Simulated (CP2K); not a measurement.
Runs of CP2K 2026.2 on HfB. The structure is cubic, space group Fm-3m (No. 225). Conventional cell: a = 4.620 Å, b = 4.620 Å, c = 4.620 Å, α = 90.00°, β = 90.00°, γ = 90.00°. Hf (site symmetry m-3m) has 6 B at 2.31 Å as nearest neighbours. B (site symmetry m-3m) has 6 Hf at 2.31 Å as nearest neighbours. 

| level | gap on the mesh (eV) | pressure (GPa) | relaxed volume (Å³/atom) |
| --- | --- | --- | --- |
| PBE | none | 0.0 | 14.10 |
| OLYP | none | 0.0 | (a) |
| PBEsol | none | 0.0 | 13.81 |
| LDA | none | 0.0 | 13.64 |

Alike in all rows: task relaxation of cell and atoms; potentials or basis POTENTIAL_UZH Hf GTH-PBE-q12, B GTH-PBE-q3; TZVP-MOLOPT-PBE-GTH basis; no spin polarisation; cell relaxed; k mesh 8 × 8 × 8; smearing fermi-dirac 0.05 eV.

Question: Estimate the missing entries.

Answer: (a) 13.87.

Caveats: the basis of atomic orbitals isn't converged, which shifts pressures, moduli and gaps; the run breaks the cell's symmetry a little; the potentials were made for another functional, which shifts forces and pressure (some runs).

A k mesh can miss the band edges, and the runs leave out spin-orbit coupling on Hf.

A gap of «none» marks a metal or a gap under the smearing width.

Wall-clock times with 2 atoms in the input: PBE cell relaxation, 4.4 min; PBEsol cell relaxation, 4.7 min; LDA cell relaxation, 4.8 min; OLYP cell relaxation, 5.2 min. They ran on one thread of Arm Neoverse V2. Launch command: `OMP_NUM_THREADS=1 cp2k.psmp -i hfb_vcrelax.inp -o hfb_vcrelax.out`. This isn't a like-for-like benchmark. The hosts were shared with other jobs, which can slow a run.
